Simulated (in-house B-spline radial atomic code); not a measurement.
**Excited states and polarisability of He by several methods**

Aim: excitation energies, oscillator strengths, polarisability and C6 of He by linear response on several mean fields, with the cost of each, set against tabulated values.

The numbers are computed with in-house B-spline radial atomic code version 1 (linear response of a closed shell, each method with its own adiabatic kernel; non-relativistic; B-spline basis; no spin-orbit coupling, no double excitations; only terms of natural parity, (−1)^L, with L up to 3 are computed), except any that are marked as measured or tabulated.

**1. The atom as given**

| Quantity | Value |
| --- | --- |
| element | helium (Z = 2) |
| charge | 0 |
| configuration | 1s2 |
| runs | TDHF; BSE on G0W0@HF; LDA (VWN5); PBE; PBE0; B3LYP; CAM-B3LYP; LC-ωPBE; ωB97X; HSE06; BHandHLYP; BLYP; PBEsol; BP86; exchange-only LDA; B97-1; RPBE; OLYP |

The outer shells:

He
```
1s [↑↓]
```

**2. TDHF**

Settings, as recorded:

```ini
Z = 2
electrons = 2.0
configuration = 1s2
hamiltonian = nr
method = hf
box_radius = 75.0
intervals = 48
```

Started as:

```console
$ python run_td.py task.json out
```

One command runs all members of the session, one after another, from task.json.

**3. BSE on G0W0@HF**

Settings: those of step 2 with these lines changed.

```diff
@@ -4,3 +4,3 @@
 hamiltonian = nr
-method = hf
+method = bse
 box_radius = 75.0
```

**4. LDA (VWN5)**

Settings: those of step 3 with these lines changed.

```diff
@@ -4,3 +4,3 @@
 hamiltonian = nr
-method = bse
+method = lda,vwn
 box_radius = 75.0
```

**5. PBE**

Settings, as recorded:

```ini
Z = 2
electrons = 2.0
configuration = 1s2
hamiltonian = nr
method = pbe,pbe
box_radius = 75.0
intervals = 48
```

**6. PBE0**

Settings, as recorded:

```ini
Z = 2
electrons = 2.0
configuration = 1s2
hamiltonian = nr
method = pbe0
box_radius = 75.0
intervals = 48
```

**7. B3LYP**

Settings: those of step 6 with these lines changed.

```diff
@@ -4,3 +4,3 @@
 hamiltonian = nr
-method = pbe0
+method = b3lyp
 box_radius = 75.0
```

**8. CAM-B3LYP**

Settings: those of step 7 with these lines changed.

```diff
@@ -4,3 +4,3 @@
 hamiltonian = nr
-method = b3lyp
+method = camb3lyp
 box_radius = 75.0
```

**9. LC-ωPBE**

Settings, as recorded:

```ini
Z = 2
electrons = 2.0
configuration = 1s2
hamiltonian = nr
method = lc_wpbe
box_radius = 75.0
intervals = 48
```

**10. ωB97X**

Settings, as recorded:

```ini
Z = 2
electrons = 2.0
configuration = 1s2
hamiltonian = nr
method = wb97x
box_radius = 75.0
intervals = 48
```

**11. HSE06**

Settings: those of step 10 with these lines changed.

```diff
@@ -4,3 +4,3 @@
 hamiltonian = nr
-method = wb97x
+method = hse06
 box_radius = 75.0
```

**12. BHandHLYP**

Settings, as recorded:

```ini
Z = 2
electrons = 2.0
configuration = 1s2
hamiltonian = nr
method = bhandhlyp
box_radius = 75.0
intervals = 48
```

**13. BLYP**

Settings, as recorded:

```ini
Z = 2
electrons = 2.0
configuration = 1s2
hamiltonian = nr
method = b88,lyp
box_radius = 75.0
intervals = 48
```

**14. PBEsol**

Settings, as recorded:

```ini
Z = 2
electrons = 2.0
configuration = 1s2
hamiltonian = nr
method = pbesol
box_radius = 75.0
intervals = 48
```

**15. BP86**

Settings, as recorded:

```ini
Z = 2
electrons = 2.0
configuration = 1s2
hamiltonian = nr
method = b88,p86
box_radius = 75.0
intervals = 48
```

**16. exchange-only LDA**

Settings, as recorded:

```ini
Z = 2
electrons = 2.0
configuration = 1s2
hamiltonian = nr
method = lda,
box_radius = 75.0
intervals = 48
```

**17. B97-1**

Settings: those of step 16 with these lines changed.

```diff
@@ -4,3 +4,3 @@
 hamiltonian = nr
-method = lda,
+method = b97_1
 box_radius = 75.0
```

**18. RPBE**

Settings: those of step 17 with these lines changed.

```diff
@@ -4,3 +4,3 @@
 hamiltonian = nr
-method = b97_1
+method = rpbe,pbe
 box_radius = 75.0
```

**19. OLYP**

Settings, as recorded:

```ini
Z = 2
electrons = 2.0
configuration = 1s2
hamiltonian = nr
method = optx,lyp
box_radius = 75.0
intervals = 48
```

What does the calculation give? Wanted: for each run, threshold; 1s→2p ¹P; 1s→2p ³P, Tamm-Dancoff; α; C6; mean miss on measured terms.

The runs gave:

```csv
run,threshold (eV),1s→2p ¹P (eV),"1s→2p ³P, Tamm-Dancoff (eV)",α (bohr³),C6 (hartree bohr⁶),mean miss on measured terms (eV; how many),time
TDHF,24.979,21.687,21.234,1.322,1.376,0.34 (10),0.1 s
BSE on G0W0@HF,24.767,21.512,21.123,1.293,1.325,0.19 (10),13 s
LDA (VWN5),15.522,-,-,1.658,1.864,-,under 0.1 s
PBE,15.763,-,-,1.584,1.737,-,0.1 s
PBE0,18.220,-,-,1.495,1.614,2.59 (1),0.1 s
B3LYP,18.004,-,-,1.505,1.624,2.70 (1),0.1 s
CAM-B3LYP,19.961,18.285,18.212,1.526,1.655,3.42 (9),0.2 s
LC-ωPBE,21.198,18.238,18.043,1.557,1.703,3.18 (10),0.2 s
ωB97X,20.908,18.334,17.989,1.520,1.650,3.34 (10),0.2 s
HSE06,17.817,-,-,1.493,1.611,-,0.2 s
BHandHLYP,20.835,19.639,19.523,1.418,1.503,1.73 (4),0.1 s
BLYP,15.915,-,-,1.575,1.718,-,0.1 s
PBEsol,15.499,-,-,1.620,1.799,-,0.1 s
BP86,15.889,-,-,1.573,1.724,-,0.1 s
exchange-only LDA,14.067,-,-,1.765,2.027,-,under 0.1 s
B97-1,17.896,-,-,1.489,1.602,2.82 (1),0.1 s
RPBE,15.825,-,-,1.576,1.719,-,0.1 s
OLYP,15.815,-,-,1.580,1.720,-,0.1 s
measured or tabulated,-,21.218,20.964,1.38375,1.42,-,-
```

Measured terms are averages over J from NIST Handbook of Basic Atomic Spectroscopic Data (Sansonetti and Martin, J. Phys. Chem. Ref. Data 34, 1559 (2005)); singlets are compared in full response, triplets in Tamm-Dancoff. Of the 10 terms, those that a method leaves unstable, negative, mixed or above its threshold are not counted for it. Among the methods that reach 10 of them, BSE on G0W0@HF misses least (0.19 eV) and ωB97X most (3.34 eV). α runs from 1.29 (BSE on G0W0@HF) to 1.77 bohr³ (exchange-only LDA); against the tabulated 1.38375 (Schwerdtfeger and Nagle, table of static dipole polarizabilities (2023 update)) the nearest is BHandHLYP (2.4 %). The semilocal functionals put the threshold at 14.1 to 15.9 eV, under Hartree-Fock's 25.0 eV, through self-interaction; at most 0 states lie clear below their threshold in this box, against 18. In this BSE only levels near the gap carry their own quasi-particle shift; deeper ones move rigidly and higher empty ones not at all. The tabulated C6 is from Chu and Dalgarno (2004); Tang, Norbeck and Certain (1976).

**Sources of the measured values.**

From NIST Handbook of Basic Atomic Spectroscopic Data (Sansonetti and Martin, J. Phys. Chem. Ref. Data 34, 1559 (2005)): 1s→2p ³P term of He 20.9641 eV; 1s→2p ¹P term of He 21.218 eV.

Time and hardware: 16 of the runs behind this took 0.1 to 13 s of wall time each (median 0.1 s), on one thread of Arm Neoverse N1. The hosts were shared, so the times are rough.
